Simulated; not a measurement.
# Mg2GeSe4: a single-point run

Wanted: field gradients for Mg2GeSe4.

Computed with an electronic-structure code (Kohn-Sham DFT, with the functional, basis and potentials that each input names (as first typed), unless a step's input says otherwise).

### Step 1. The structure to begin with

It takes space group Pnma (No. 62, orthorhombic). Conventional cell: a = 13.500 Å, b = 7.854 Å, c = 6.338 Å, α = 90.00°, β = 90.00°, γ = 90.00°. Mg (site symmetry m) has 6 Se at 2.68 to 2.78 Å as nearest neighbours. Mg (site symmetry -1) has 6 Se at 2.71 to 2.75 Å as nearest neighbours. Ge (site symmetry m) has 4 Se at 2.33 to 2.38 Å as nearest neighbours. Se (site symmetry m) has 1 Ge at 2.33 Å and 3 Mg at 2.72 to 2.76 Å as nearest neighbours. Se (site symmetry 1) has 1 Ge at 2.38 Å and 3 Mg at 2.75 to 2.78 Å as nearest neighbours. Se (site symmetry m) has 1 Ge at 2.38 Å and 3 Mg at 2.68 to 2.71 Å as nearest neighbours.

Coordinates:

```
CELL_PARAMETERS angstrom
13.49953 0.00000 0.00000
0.00000 7.85450 0.00000
0.00000 0.00000 6.33803
ATOMIC_POSITIONS crystal
Mg 0.23081 0.25000 0.49730
Mg 0.73081 0.25000 0.00270
Mg 0.76919 0.75000 0.50270
Mg 0.26919 0.75000 0.99730
Mg 0.00000 0.00000 0.00000
Mg 0.50000 0.50000 0.50000
Mg 0.00000 0.50000 0.00000
Mg 0.50000 0.00000 0.50000
Ge 0.91137 0.25000 0.58957
Ge 0.41137 0.25000 0.91043
Ge 0.08863 0.75000 0.41043
Ge 0.58863 0.75000 0.08957
Se 0.90714 0.25000 0.22158
Se 0.40714 0.25000 0.27842
Se 0.09286 0.75000 0.77842
Se 0.59286 0.75000 0.72158
Se 0.83185 0.01559 0.75500
Se 0.33185 0.48441 0.74500
Se 0.16815 0.51559 0.24500
Se 0.66815 0.98441 0.25500
Se 0.16815 0.98441 0.24500
Se 0.66815 0.51559 0.25500
Se 0.83185 0.48441 0.75500
Se 0.33185 0.01559 0.74500
Se 0.07080 0.25000 0.74814
Se 0.57080 0.25000 0.75186
Se 0.92920 0.75000 0.25186
Se 0.42920 0.75000 0.24814
```

### Step 2. Running it

Input file input.yaml:

```yaml
crystal:
  lattice:
    - [13.49953194, 0.0, 0.0]
    - [0.0, 7.85449782, 0.0]
    - [0.0, 0.0, 6.33803179]
  atoms:
    - { symbol: Mg, position: [0.23081228, 0.25, 0.49729994] }
    - { symbol: Mg, position: [0.73081228, 0.25, 0.00270006] }
    - { symbol: Mg, position: [0.76918772, 0.75, 0.50270006] }
    - { symbol: Mg, position: [0.26918772, 0.75, 0.99729994] }
    - { symbol: Mg, position: [0.0, 0.0, 0.0] }
    - { symbol: Mg, position: [0.5, 0.5, 0.5] }
    - { symbol: Mg, position: [0.0, 0.5, 0.0] }
    - { symbol: Mg, position: [0.5, 0.0, 0.5] }
    - { symbol: Ge, position: [0.91136866, 0.25, 0.58956522] }
    - { symbol: Ge, position: [0.41136866, 0.25, 0.91043478] }
    - { symbol: Ge, position: [0.08863134, 0.75, 0.41043478] }
    - { symbol: Ge, position: [0.58863134, 0.75, 0.08956522] }
    - { symbol: Se, position: [0.90713627, 0.25, 0.22158227] }
    - { symbol: Se, position: [0.40713627, 0.25, 0.27841773] }
    - { symbol: Se, position: [0.09286373, 0.75, 0.77841773] }
    - { symbol: Se, position: [0.59286373, 0.75, 0.72158227] }
    - { symbol: Se, position: [0.83185209, 0.01559384, 0.75500177] }
    - { symbol: Se, position: [0.33185209, 0.48440616, 0.74499823] }
    - { symbol: Se, position: [0.16814791, 0.51559384, 0.24499823] }
    - { symbol: Se, position: [0.66814791, 0.98440616, 0.25500177] }
    - { symbol: Se, position: [0.16814791, 0.98440616, 0.24499823] }
    - { symbol: Se, position: [0.66814791, 0.51559384, 0.25500177] }
    - { symbol: Se, position: [0.83185209, 0.48440616, 0.75500177] }
    - { symbol: Se, position: [0.33185209, 0.01559384, 0.74499823] }
    - { symbol: Se, position: [0.07079509, 0.25, 0.74813579] }
    - { symbol: Se, position: [0.57079509, 0.25, 0.75186421] }
    - { symbol: Se, position: [0.92920491, 0.75, 0.25186421] }
    - { symbol: Se, position: [0.42920491, 0.75, 0.24813579] }
kpoints:
  mp_grid: { grid: [2, 4, 5] }
scf:
  occupations: { method: fermi_dirac, width: 0.02 }
  max_iter: 100
hamiltonian:
  xc: pbe
  pseudopotentials: { kind: paw }
  hubbard: { sites: [{ species: Mg, l: f, u_eff: 4.0 }] }
output:
  forces: true
  stress: true
  populations: true
  efg:
    quadrupole_moments_barn: { Mg: 0.1994, Ge: -0.196 }
    contact_densities: true
```

Started as:

```sh
> dft run input.yaml --threads 1 --pin off --max-ram 3072MiB --backend cpu --events-out ev --progress --plain --runs-dir out
```

The program printed:

```text
Error: inconsistent input (hamiltonian.hubbard.sites[].l, hamiltonian.hubbard.sites[].shell): the file of Mg doesn't list 4f, and it can't be added: PBE doesn't bind the shell 4f of the free atom, whose level lies at +1.07 eV. Type an atom or ion with it (hamiltonian.pseudopotentials.projection_atoms), take another file or name another shell
```

Wall time 0.16 s (1 thread, shared host); peak memory 0.09 GiB.

### Step 3. Reading the log

Nothing was computed: the input was turned down at the start. The line that matters: «inconsistent input (hamiltonian.hubbard.sites[].l, hamiltonian.hubbard.sites[].shell): the file of Mg doesn't list 4f, and it can't be added: PBE doesn't bind the shell 4f of the free atom, whose level lies at +1.07 eV ...»

Look at the input: hamiltonian.hubbard.sites is [{species: Mg, l: f, u_eff: 4.0}]. The Hubbard term names a species or shell that the system's potentials don't have.

The cure: delete hamiltonian.hubbard.sites.

### Step 4. The mended run

The level of theory is now DFT, PBE, plane-wave PAW, default files, scalar-relativistic.

Besides the cure, the input differs in: scf.max_iter, output requests.

Edit input.yaml of step 2 so:

```diff
@@ -38,3 +38,2 @@
   occupations: { method: fermi_dirac, width: 0.02 }
-  max_iter: 100
 hamiltonian:
@@ -42,3 +41,2 @@
   pseudopotentials: { kind: paw }
-  hubbard: { sites: [{ species: Mg, l: f, u_eff: 4.0 }] }
 output:
@@ -50 +48,5 @@
     contact_densities: true
+  write_density: true
+  write_potential: true
+  elf: true
+  volumetric_format: npy
```

Started as:

```sh
> dft run input.yaml --threads 1 --pin off --max-ram 3072MiB --backend cpu --events-out ev --progress --plain --runs-dir out
```

Excerpt of the output:

```text
[...]
Basis set: ecut = 420 eV, 13135 PW (Γ), exchange–correlation on 192×108×90 points (8 copies of the dense FFT grid, shifted against one another)
[...]
k-points: 18 of 40
[...]
SCF iter   1: F=—  HF=-120099.044874 eV  |F-HF|=—  |Δ(HF+E_count)|=         —  Δρ=9.93e-4  dr2=6.58e-3  ethr=1.77e-3  ⟨swp⟩=6.0  Hψ=15889  notcnv=0  defer=46
preconditioner: auto → Resta (q_TF=auto, 2.494 Å⁻¹)  ε∞=3.5  [insulator: Δε(μ)=1.566 eV  Ē_g=10.185 eV  σ=0.020 eV  W_gap=1.00  n_scr=172 (ndim 8)  ℏωp=16.2 eV  f_vac=0.084  D(μ)=0.00/eV (n_scr^D=0)  ε∞_Penn≈3.5]
SCF iter   2: F=—  HF=-120099.041350 eV  |F-HF|=—  |Δ(HF+E_count)|=   3.52e-3  Δρ=5.32e-4  dr2=1.69e-3  ethr=1.68e-6  ⟨swp⟩=2.0  Hψ=8449  notcnv=0  defer=572
[...]
SCF iter   7: F=—  HF=-120099.042420 eV  |F-HF|=—  |Δ(HF+E_count)|=   1.35e-6  Δρ=3.58e-6  dr2=1.27e-7  ethr=2.14e-10  ⟨swp⟩=2.0  Hψ=5115  notcnv=0  defer=572
SCF iter   8: F=-120099.042420 eV  HF=-120099.042420 eV  |F-HF|=1.57e-8  |Δ(HF+E_count)|=   6.31e-8  Δρ=1.35e-6  dr2=1.74e-8  ethr=2.55e-11  ⟨swp⟩=14.0  Hψ=30340  notcnv=0
[...]
SCF converged after 8 iterations
Free energy (F): -120099.042420 eV
[...]
E sigma→0 (E₀):  -120099.042420 eV
Fermi energy:    7.152215 eV
[...]
  P = ⅓ Tr σ = 1.7206 GPa (17.206 kbar)
[...]
```

It took 5.2 min on 1 thread of an x86-64 CPU, shared host; peak memory 2.3 GiB.

The printed gradients, by site:

| site | atoms | first shell | V_zz (10²¹ V/m²) | η | C_Q (MHz) |
| --- | --- | --- | --- | --- | --- |
| Mg1 | 1, 2, 3, 4 | 6 Se at 2.68–2.78 Å | 0.24 | 0.70 | 1.15 (²⁵Mg) |
| Mg5 | 5, 6, 7, 8 | 6 Se at 2.71–2.75 Å | 0.29 | 0.84 | 1.40 (²⁵Mg) |
| Ge | 9, 10, 11, 12 | 4 Se at 2.33–2.38 Å | -1.38 | 0.29 | 6.54 (⁷³Ge) |
| Se13 | 13, 14, 15, 16 | 1 Ge at 2.33 Å, 3 Mg at 2.72–2.76 Å | 36.2 | 0.16 | – |
| Se17 | 17, 18, 19, 20, … | 1 Ge at 2.38 Å, 3 Mg at 2.75–2.78 Å | 30.6 | 0.22 | – |
| Se25 | 25, 26, 27, 28 | 1 Ge at 2.38 Å, 3 Mg at 2.68–2.71 Å | 30.8 | 0.36 | – |

C_Q = eQV_zz/h, which is 24.18 MHz for Q = 1 b and V_zz = 10²¹ V/m²; η = (V_xx − V_yy)/V_zz. Q values from Pyykkö, Mol. Phys. 116, 1328 (2018). A dash under C_Q marks elements without a common quadrupolar isotope.

### Step 5. Results

| quantity | value |
| --- | --- |
| first try | refused |
| cause | U on a missing shell |
| second try | converged, 8 SCF cycles |
| energy (zero set by the potentials) | -120099.0424 eV |
| pressure | 1.72 GPa |
| gap on the mesh | 1.56 eV |
| largest force | 0.292 eV/Å |
| largest V_zz in size | 36.2 × 10²¹ V/m² at Se13 |

In words: The second try converges in 8 SCF cycles. The largest force in the second run is 0.292 eV/Å, so the atoms are not at their relaxed places.
